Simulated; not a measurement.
**BeH2: one candidate of a structure search**

The task: take a trial cell of BeH2 to zero force and stress.

Computed with an electronic-structure code (DFT PBE, scalar-relativistic, plane waves, PAW, unless a step's input says otherwise).

## 1. Starting point

The structure is tetragonal, space group I4/mmm (No. 139). The conventional cell has a = 2.287 Å, b = 2.287 Å, c = 7.258 Å, α = 90.00°, β = 90.00°, γ = 90.00°. Be (site symmetry 4/mmm) has 10 H at 2.03 to 2.40 Å and 4 Be at 2.29 Å as nearest neighbours. Around H (site symmetry 4mm) lie 9 H at 1.99 to 2.47 Å and 5 Be at 2.03 to 2.40 Å.

Structure file:

```cif
data_structure
_symmetry_space_group_name_H-M 'P 1'
_symmetry_Int_Tables_number 1
_cell_length_a 3.9732
_cell_length_b 3.9732
_cell_length_c 3.9732
_cell_angle_alpha 146.546
_cell_angle_beta 146.546
_cell_angle_gamma 48.036
_cell_volume 18.98
loop_
_atom_site_label
_atom_site_type_symbol
_atom_site_fract_x
_atom_site_fract_y
_atom_site_fract_z
_atom_site_occupancy
Be1 Be 0.00000 0.00000 0.00000 1
H1 H 0.66991 0.66991 0.00000 1
H2 H 0.33009 0.33009 0.00000 1
```

The cell is invented: species swapped into a database cell of AlTc2 (I4/mmm, No. 139), with Be on the Al sites and H on the Tc sites. Lengths come from tabulated atomic sizes and are only a guess.

## 2. Probe: one point on a coarse mesh

input.yaml reads:

```yaml
crystal:
  lattice:
    - [-1.143531, 1.143531, 3.6291996]
    - [1.143531, -1.143531, 3.6291996]
    - [1.143531, 1.143531, -3.6291996]
  atoms:
    - { symbol: Be, position: [0.0, 0.0, 0.0] }
    - { symbol: H, position: [0.66991448, 0.66991448, 0.0] }
    - { symbol: H, position: [0.33008552, 0.33008552, 0.0] }
basis:
  ecutwfc: 420
kpoints:
  mp_grid: { grid: [10, 10, 10] }
hamiltonian:
  xc: pbe
scf:
  occupations: { method: gaussian, width: 0.1 }
  lower_state_search: "off"
output:
  forces: true
  stress: true
  eigenvalues: true
```

Launch:

```sh
$ dft run input.yaml --threads 1 --pin off --max-ram 2048MiB --backend cpu --events-out ev --progress --plain --runs-dir out
```

Output (excerpt; [...] marks lines left out):

```text
[...]
SCF converged after 6 iterations
Free energy (F): -122.028673 eV
[...]
E sigma→0 (E₀):  -122.026440 eV
Entropy (-TS):   -0.004467 eV (-1.489 meV/atom)
Fermi energy:    3.924949 eV
[...]
--- Forces (eV/Å), atoms counted from 1 ---
  atom   1  Be    -0.00000000     0.00000000     0.00000000
  atom   2  H      0.00000000     0.00000000    -1.10924120
  atom   3  H     -0.00000000     0.00000000     1.10924120
[...]
--- Stress (GPa, compression-positive) ---
      -15.424108       0.000000      -0.000000
        0.000000     -15.424108       0.000000
       -0.000000       0.000000     -18.550382
  P = ⅓ Tr σ = -16.4662 GPa (-164.662 kbar)
--- Band table (eV; the first three rows and the last of 102) ---
  k-point 0: bands = ["-7.5709", "0.6254", "4.9801", "15.1500", "16.2455", "16.2455"]
[...]
```

It took 0.5 s on 1 thread of AMD EPYC 9R45 (Zen 5), shared host; peak memory 0.34 GiB.

The probe gives pressure -16.5 GPa, largest force 1.11 eV/Å, gap on this mesh none (metal). A guess like this is first relaxed loosely on the coarse mesh.

(Part 1 of 4 ends here.)
